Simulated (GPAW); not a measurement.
# ErCuSi (P-6m2) in GPAW: further runs

The runs below take ErCuSi through band structure, equation of state, with LDA.

Program: GPAW 26.7.0. These are calculated values, not measurements. Logs are shortened: lines on timing, memory, paths and dates and some standing lists are left out, and cuts for length are marked. The log counts tension as positive stress, the text compression.

**1. Starting point**

It takes space group P-6m2 (No. 187, hexagonal). The conventional cell has a = 4.113 Å, b = 4.113 Å, c = 3.683 Å, α = 90.00°, β = 90.00°, γ = 120.00°. Er (site symmetry -6m2) is surrounded by 6 Cu at 3.01 Å and 6 Si at 3.01 Å. Cu (site symmetry -6m2) is surrounded by 3 Si at 2.37 Å. Si (site symmetry -6m2) has 3 Cu at 2.37 Å as nearest neighbours.

The cell comes from a database or a generator and needn't be the stable form of this composition.

**2. Band structure, LDA, collinear spin, ferromagnetic start**

run.py reads:

```python
from ase import Atoms
from ase.dft.bandgap import bandgap
from ase.io import write
from ase.units import GPa
from gpaw import GPAW, PW

atoms = Atoms(['Er', 'Cu', 'Si'],
              cell=[[4.1134229106, 0.0, 0.0],
                    [-2.0567114553, 3.5623287371, 0.0],
                    [0.0, 0.0, 3.682807]],
              scaled_positions=[[0.6666666667, 0.3333333333, 0.0],
                                [0.0, 0.0, 0.5],
                                [0.3333333333, 0.6666666667, 0.5]],
              pbc=True)
atoms.set_initial_magnetic_moments([3.0, 0.6, 0.0])

calc = GPAW(mode=PW(800),
            xc='LDA',
            kpts={'size': (5, 5, 5), 'gamma': True},
            occupations={'name': 'fermi-dirac', 'width': 0.05},
            nbands=36,
            convergence={'density': 1e-05, 'energy': 1e-05},
            maxiter=150,
            txt='gpaw.txt')
atoms.calc = calc
energy = atoms.get_potential_energy()
forces = atoms.get_forces()
stress = atoms.get_stress()
calc.write('gs.gpw')
write('result.traj', atoms)
print(f'Energy: {energy:.6f} eV')
print('Forces (eV/A):')
print(forces.round(4))
print('Stress (GPa):', (stress / GPa).round(3))
print('Moments:', calc.get_magnetic_moments().round(3))
print('Fermi level:', round(calc.get_fermi_level(), 4), 'eV')
print(f'Gap: {bandgap(calc)[0]:.4f} eV, direct: {bandgap(calc, direct=True)[0]:.4f} eV')

path = atoms.cell.bandpath('GMKGALHA,LM,KH', npoints=100, eps=1e-4)
bs_calc = calc.fixed_density(kpts=path, symmetry='off', nbands=52,
                             convergence={'bands': 'CBM+6.0', 'eigenstates': 1e-6}, txt='bands.txt')
bs = bs_calc.band_structure()
bs.write('bs.json')
print(f'Gap on the path: {bandgap(bs_calc)[0]:.4f} eV')
```

Potentials or basis: the program's PAW data sets (release 1.2.1) made for this functional, pw.

Started as:

```console
> OMP_NUM_THREADS=1 python run.py
```

gpaw.txt:

```text
__  _  _
 | _ |_)|_||  |
 |__||  | ||/\| - 26.7.0

Input parameters:
  mode=PW(ecut=800.0),
  convergence={'density': 1e-05, 'energy': 1e-05},
  kpts=MonkhorstPack(size=(5, 5, 5), gamma=True),
  maxiter=150,
  nbands=36,
  occupations=Occupations(name='fermi-dirac', width=0.05),
  xc=XC(name='LDA')

Diagonalizing LCAO Hamiltonian
Converting LCAO to pw mode

         Si
       Cu

             Er

Atoms  # Å, Bohr magnetons
|   | symbol |         x |        y |        z |    initial magnetic moments |
|---|--------|-----------|----------|----------|-----------------------------|
| 0 |     Er |  2.056711 | 1.187443 | 0.000000 | ( 0.0000,  0.0000,  3.0000) |
| 1 |     Cu |  0.000000 | 0.000000 | 1.841403 | ( 0.0000,  0.0000,  0.6000) |
| 2 |     Si | -0.000000 | 2.374886 | 1.841403 | ( 0.0000,  0.0000,  0.0000) |

Unit cell  # Å
| periodic |         x |        y |        z |  lengths |     angles |
|----------|-----------|----------|----------|----------|------------|
|      yes |  4.113423 | 0.000000 | 0.000000 | 4.113423 |  90.000000 |
|      yes | -2.056711 | 3.562329 | 0.000000 | 4.113423 |  90.000000 |
|      yes |  0.000000 | 0.000000 | 3.682807 | 3.682807 | 120.000000 |

Number of symmetries: 12
Symmetry operations  # r_c * U_cc + t_c -> r_c
|    | kind |            matrix            |
|----|------|------------------------------|
|  0 |  σ   |  1, 1, 0,  0,-1, 0,  0, 0, 1 |
|  1 |  C2  |  1, 1, 0,  0,-1, 0,  0, 0,-1 |
|  2 |  E   |  1, 0, 0,  0, 1, 0,  0, 0, 1 |
|  3 |  σ   |  1, 0, 0,  0, 1, 0,  0, 0,-1 |
|  4 |  C3  |  0, 1, 0, -1,-1, 0,  0, 0, 1 |
|  5 |  S3  |  0, 1, 0, -1,-1, 0,  0, 0,-1 |
|  6 |  σ   |  0,-1, 0, -1, 0, 0,  0, 0, 1 |
|  7 |  C2  |  0,-1, 0, -1, 0, 0,  0, 0,-1 |
|  8 |  σ   | -1, 0, 0,  1, 1, 0,  0, 0, 1 |
|  9 |  C2  | -1, 0, 0,  1, 1, 0,  0, 0,-1 |
| 10 |  C3  | -1,-1, 0,  1, 0, 0,  0, 0, 1 |
| 11 |  S3  | -1,-1, 0,  1, 0, 0,  0, 0,-1 |

BZ-sampling:
  Number of BZ points: 125
  Number of IBZ points: 15

  Monkhorst-Pack size: [5, 5, 5]
  Monkhorst-Pack shift: [0, 0, 0]

K-points  # in reciprocal-cell coordinates
|     |                                coordinates |     weight |
|-----|--------------------------------------------|------------|
|   0 | (  0.00000000,   0.00000000,   0.00000000) | 0.00800000 |
|   1 | (  0.00000000,   0.00000000,   0.20000000) | 0.01600000 |
|   2 | (  0.00000000,   0.00000000,   0.40000000) | 0.01600000 |
|   3 | (  0.20000000,   0.00000000,   0.00000000) | 0.04800000 |
|   4 | (  0.20000000,   0.00000000,   0.20000000) | 0.09600000 |
|   5 | (  0.20000000,   0.00000000,   0.40000000) | 0.09600000 |
|   6 | (  0.40000000,  -0.20000000,   0.00000000) | 0.04800000 |
|   7 | (  0.40000000,  -0.20000000,   0.20000000) | 0.09600000 |
|   8 | (  0.40000000,  -0.20000000,   0.40000000) | 0.09600000 |
|   9 | (  0.40000000,   0.00000000,   0.00000000) | 0.04800000 |
| ... |                                            |            |
|  14 | (  0.40000000,   0.40000000,   0.40000000) | 0.09600000 |

Plane wave coefficients: 2825
Cutoff: 800.0 eV

Spin-components: 2 (collinear spins)
Bands:           36
Projectors:      19
Spin-degeneracy: 1
Datatype:        complex128

Parallelization:
  kpt:    1
  domain: 1
  band:   1

Density:
  Valence electrons: 37.0
  Components: 2
  Grid points: [27 27 25]
  Charge: 0.0  # |e|

Potential:
  Grid points: [27 27 25]

species:
  Er:
    name:    Erbium
    Z:       68.0
    valence: 22
    core:    46
    charge:  0.0  # [|e|]
    compensation charges:
      type: gauss
      rc: 0.35  # [Å]
      lmax: 2
    cutoffs:
      filter: 1.16  # [Å]
      core: 1.71  # [Å]
    projectors
    | kind |    occ | energy [eV] | rcut [Å] |
    |------|--------|-------------|----------|
    |   5s |  2.000 |     -52.025 |    1.164 |
    |   6s |  2.000 |      -3.986 |    1.164 |
    |   5p |  6.000 |     -26.531 |    1.164 |
    |   6p |  0.000 |      -1.183 |    1.164 |
    |   5d |  0.000 |      -1.079 |    1.164 |
    |   4f | 12.000 |      -3.352 |    1.164 |
    |    d |        |      26.132 |    1.164 |
    |    f |        |      23.859 |    1.164 |

    Using partial waves for Er as LCAO basis

  Cu:
    name:    Copper
    Z:       29.0
    valence: 11
    core:    18
    charge:  0.0  # [|e|]
    compensation charges:
      type: gauss
      rc: 0.33  # [Å]
      lmax: 2
    cutoffs:
      filter: 2.06  # [Å]
      core: 2.43  # [Å]
    projectors
    | kind |    occ | energy [eV] | rcut [Å] |
    |------|--------|-------------|----------|
    |   4s |  1.000 |      -4.857 |    1.164 |
    |   4p |  0.000 |      -0.783 |    1.164 |
    |   3d | 10.000 |      -5.324 |    1.058 |
    |    s |        |      22.354 |    1.164 |
    |    p |        |      26.429 |    1.164 |
    |    d |        |      21.887 |    1.058 |

    Using partial waves for Cu as LCAO basis

  Si:
    name:    Silicon
    Z:       14.0
    valence: 4
    core:    10
    charge:  0.0  # [|e|]
    compensation charges:
      type: gauss
      rc: 0.33  # [Å]
      lmax: 2
    cutoffs:
      filter: 1.86  # [Å]
      core: 2.06  # [Å]
    projectors
    | kind |    occ | energy [eV] | rcut [Å] |
    |------|--------|-------------|----------|
    |   3s |  2.000 |     -10.878 |    1.058 |
    |   3p |  2.000 |      -4.162 |    1.058 |
    |    s |        |      16.334 |    1.058 |
    |    p |        |      23.049 |    1.058 |
    |    d |        |       0.000 |    1.058 |

    Using partial waves for Si as LCAO basis

Reference energy: -408681.890522  # eV

eigensolver:
  PPCG
  Converge bands: occupied
  niter=2

density mixing:
  MSR1-Mixer
  Pratt-step length: 0.05
  Maximum mixing coefficient: 0.75
  Old densities: 10
  SVD Regularization: 0.005
  Good broyden scale: 1.0
  Trust region scale: 1.0
  Backstep threshold: 4.0
  History deletion threshold: 6.0
  Fourier metric: weight=20.0, sigma=0.015

occupation numbers:
  Fermi-Dirac:
    width: 0.0500  # eV

poisson solver:
  ecut: 6400.0  # eV

xc functional:
  name: None

convergence criteria:
- Maximum integral of absolute [dens]ity change: 1e-05 electrons / valence electron
- Maximum [total energy] change in last 3 cyles: 1e-05 eV / valence electron
- Maximum integral of absolute [eigenst]ate change: 4e-08 eV^2 / valence electron
maximum number of iterations: 150

SCF iterations
|iter     | |      energy | eigst |  dens |  magmom |
|---------|-|-------------|-------|-------|---------|
|iter:   1| |  -38.191565 | +0.61 |       |  +3.4422|
|iter:   2| |  -17.215015 | -0.56 | -0.49 |  +3.2902|
|iter:   3| |  -21.284433 | -0.93 | -0.73 |  +3.0272|
|iter:   4| |  -15.567240 | -1.46 | -0.57 |  +3.1402|
|iter:   5| |  -15.388043 | -2.67 | -1.09 |  +3.1317|
|iter:   6| |  -15.444181 | -2.51 | -1.32 |  +2.9367|
|iter:   7| |  -15.314864 | -2.68 | -1.20 |  +2.8130|
|iter:   8| |  -15.320776 | -3.52 | -1.68 |  +2.7473|
|iter:   9| |  -15.309654 | -4.46 | -1.78 |  +2.7419|
|iter:  10| |  -15.303228 | -3.75 | -1.94 |  +2.7207|
|iter:  11| |  -15.303903 | -5.48 | -2.35 |  +2.6923|
|iter:  12| |  -15.305311 | -5.01 | -2.49 |  +2.6203|
|iter:  13| |  -15.305361 | -5.35 | -2.82 |  +2.6123|
|iter:  14| |  -15.305632c| -5.64 | -3.03 |  +2.5848|
|iter:  15| |  -15.305754 | -6.42 | -3.53 |  +2.5756|
|iter:  16| |  -15.305793c| -7.21 | -3.82 |  +2.5725|
|iter:  17| |  -15.305760c| -7.78c| -3.99 |  +2.5731|
|iter:  18| |  -15.305779c| -7.99c| -3.99 |  +2.5732|
|iter:  19| |  -15.305778c| -7.95c| -4.54 |  +2.5731|
|iter:  20| |  -15.305778c| -8.65c| -4.83 |  +2.5732|
|iter:  21| |  -15.305779c| -8.66c| -5.02c|  +2.5730|

Converged in 21 steps
Energy contributions relative to reference atoms: (reference = -408681.890522)

Energy contributions:
  Kinetic:         -66.229260
  Coulomb:          59.546964
  Zero:              0.935602
  External:          0.000000
  Xc:               -9.469480
  Entropy:          -0.179211
  Spinorbit:         0.000000
  ----------------------------
  Free energy:     -15.395384
  Extrapolated:    -15.305779

dipole moment: (-3.311683, -8.623654, -18.247011)  # |e|*Ang

Total magnetic moment: (0.000000, 0.000000, 2.573020)

Local magnetic moments
|        x |        y |        z |
|----------|----------|----------|
| 0.000000 | 0.000000 | 2.466498 |  # Er   0
| 0.000000 | 0.000000 | 0.021297 |  # Cu   1
| 0.000000 | 0.000000 | 0.022953 |  # Si   2

Fermi level: 8.234
Eigenvalues  # (at kpt = [0.000, 0.000, 0.000])
| band index |      eig [eV] | occ [0-1] |      eig [eV] | occ [0-1] |
|------------|---------------|-----------|---------------|-----------|
|          0 |       -40.512 |     1.000 |       -39.494 |     1.000 |
|        ... |               |           |               |           |
|         11 |         6.320 |     1.000 |         7.967 |     0.995 |
|         12 |         6.338 |     1.000 |         7.974 |     0.995 |
|         13 |         6.338 |     1.000 |         7.989 |     0.993 |
|         14 |         6.369 |     1.000 |         8.148 |     0.847 |
|         15 |         6.369 |     1.000 |         8.148 |     0.847 |
|         16 |         6.389 |     1.000 |         8.199 |     0.668 |
[... 8 lines left out ...]
|         25 |        12.986 |     0.000 |        13.202 |     0.000 |
|         26 |        15.209 |     0.000 |        15.337 |     0.000 |
|        ... |               |           |               |           |
|         35 |        26.399 |     0.000 |        26.563 |     0.000 |

No gap
No difference between direct/indirect transitions

Forces  # eV/Ang
|       x |       y |       z |
|---------|---------|---------|
| 0.00000 | 0.00000 | 0.00000 |  # Er   0
| 0.00000 | 0.00000 | 0.00000 |  # Cu   1
| 0.00000 | 0.00000 | 0.00000 |  # Si   2

Stress tensor  # eV/Ang^3
|        x |        y |        z |
|----------|----------|----------|
| 0.024177 | 0.000000 | 0.000000 |
| 0.000000 | 0.024177 | 0.000000 |
| 0.000000 | 0.000000 | 0.017548 |

# Writing to gs.gpw (mode='')
```

It took 5.8 min on 1 thread of Arm Neoverse V2, shared host; peak memory 0.86 GiB.

Results:

| Quantity | Value |
| --- | --- |
| Free energy | -15.3954 eV |
| Pressure | -3.5 GPa |
| Band gap along the path | none (metal or under the smearing width) |
| Net moment | 2.57 μB per cell |
| Site moments | Er +2.47; Cu +0.02; Si +0.02 μB |

Levels at the corners of the path, in eV from the Fermi level:
Spin up:
```
point  band 17  band 18  band 19  band 20  band 21  band 22
    Γ    -1.84    -0.34    -0.34     0.68     1.26     2.70
    M    -1.86    -1.82    -0.50     0.14     0.63     4.37
    K    -1.87    -1.84    -1.81     1.31     2.22     3.04
    Γ    -1.84    -0.34    -0.34     0.68     1.26     2.70
    A    -1.85    -1.84     1.50     1.50     2.03     2.03
    L    -1.85    -1.80    -1.79    -1.40    -0.47     3.87
    H    -1.87    -1.84    -1.80    -1.43     0.00     3.39
    A    -1.85    -1.84     1.50     1.50     2.03     2.03
    L    -1.85    -1.80    -1.79    -1.40    -0.47     3.87
    M    -1.86    -1.82    -0.50     0.14     0.63     4.37
    K    -1.87    -1.84    -1.81     1.31     2.22     3.04
    H    -1.87    -1.84    -1.80    -1.43     0.00     3.39
```
Spin down:
| point | band 15 | band 16 | band 17 | band 18 | band 19 | band 20 | band 21 | band 22 |
| --- | --- | --- | --- | --- | --- | --- | --- | --- |
| Γ | -0.09 | -0.09 | -0.03 | -0.03 | 0.00 | 0.86 | 1.50 | 2.82 |
| M | -0.08 | -0.03 | -0.03 | 0.01 | 0.26 | 0.33 | 0.76 | 4.60 |
| K | -0.08 | -0.06 | -0.05 | -0.02 | 0.01 | 1.47 | 2.38 | 3.21 |
| Γ | -0.09 | -0.09 | -0.03 | -0.03 | 0.00 | 0.86 | 1.50 | 2.82 |
| A | -0.07 | -0.01 | -0.01 | 0.00 | 1.66 | 1.66 | 2.22 | 2.22 |
| L | -0.08 | -0.07 | -0.05 | -0.02 | -0.02 | -0.01 | 0.05 | 4.00 |
| H | -0.08 | -0.08 | -0.07 | -0.02 | -0.01 | -0.01 | 0.18 | 3.54 |
| A | -0.07 | -0.01 | -0.01 | 0.00 | 1.66 | 1.66 | 2.22 | 2.22 |
| L | -0.08 | -0.07 | -0.05 | -0.02 | -0.02 | -0.01 | 0.05 | 4.00 |
| M | -0.08 | -0.03 | -0.03 | 0.01 | 0.26 | 0.33 | 0.76 | 4.60 |
| K | -0.08 | -0.06 | -0.05 | -0.02 | 0.01 | 1.47 | 2.38 | 3.21 |
| H | -0.08 | -0.08 | -0.07 | -0.02 | -0.01 | -0.01 | 0.18 | 3.54 |

Caveat: with this Cu data set, volumes or pressures lay over 1.5 % or 2 GPa off other programs in two to four cells of ten; one-centre terms of the f shell are cut off; the magnetic or orbital state may not be the lowest; spin-orbit coupling is left out, which moves the levels of the heavy elements; without U or exact exchange the f levels are misplaced, which can close gaps and shift moments and volumes. The state reached can hang on the start; a lower one may exist.

**3. Equation of state, LDA, collinear spin, ferromagnetic start**

run.py reads:

```python
from ase import Atoms
from ase.eos import EquationOfState
from ase.io import Trajectory
from ase.units import GPa
from gpaw import GPAW, PW

atoms = Atoms(['Er', 'Cu', 'Si'],
              cell=[[4.1134229106, 0.0, 0.0],
                    [-2.0567114553, 3.5623287371, 0.0],
                    [0.0, 0.0, 3.682807]],
              scaled_positions=[[0.6666666667, 0.3333333333, 0.0],
                                [0.0, 0.0, 0.5],
                                [0.3333333333, 0.6666666667, 0.5]],
              pbc=True)
atoms.set_initial_magnetic_moments([3.0, 0.6, 0.0])

traj = Trajectory('eos.traj', 'w')
volumes, energies = [], []
for x in [0.94, 0.96, 0.98, 1.0, 1.02, 1.04, 1.06]:
    a = atoms.copy()
    a.set_cell(atoms.cell * x**(1 / 3), scale_atoms=True)
    calc = GPAW(mode=PW(800),
                xc='LDA',
                kpts={'size': (5, 5, 5), 'gamma': True},
                occupations={'name': 'fermi-dirac', 'width': 0.05},
                nbands=36,
                convergence={'density': 1e-05, 'energy': 1e-05},
                maxiter=150,
                txt=f'eos-{x:.2f}.txt')
    a.calc = calc
    energies.append(a.get_potential_energy(force_consistent=True))
    volumes.append(a.get_volume())
    p = -a.get_stress()[:3].mean() / GPa
    calc.write(f'eos-{x:.2f}.gpw')
    traj.write(a)
    print(f'{x:.2f} {volumes[-1]:10.4f} A^3 {energies[-1]:14.6f} eV {p:9.3f} GPa', flush=True)

v0, e0, B = EquationOfState(volumes, energies, eos='birchmurnaghan').fit()
print(f'V0 = {v0:.4f} A^3, E0 = {e0:.6f} eV, B0 = {B / GPa:.2f} GPa')
```

Potentials or basis: the program's PAW data sets (release 1.2.1) made for this functional, pw.

Started as:

```console
> OMP_NUM_THREADS=1 python run.py
```

It took 12 min on 1 thread of Arm Neoverse V2, shared host; peak memory 0.49 GiB.

Results (log left out):

* Equilibrium volume: 17.37 Å³/atom
* Bulk modulus at fixed shape and positions: 100 GPa
* Pressure derivative of the bulk modulus: 4.5

Energy against volume, from the lowest point:
```csv
volume (Å³/atom),energy (meV/atom)
16.909,3.82
17.269,0.00
17.629,0.99
17.989,6.27
18.348,15.40
18.708,27.93
19.068,43.52
```

Caveat: with this Cu data set, volumes or pressures lay over 1.5 % or 2 GPa off other programs in two to four cells of ten; one-centre terms of the f shell are cut off; the magnetic or orbital state may not be the lowest; the cell was scaled at fixed shape and fractional positions, which overstates the stiffness of a crystal with free parameters, most of all of layers and chains; spin-orbit coupling is left out, which moves the levels of the heavy elements; without U or exact exchange the f levels are misplaced, which can close gaps and shift moments and volumes.
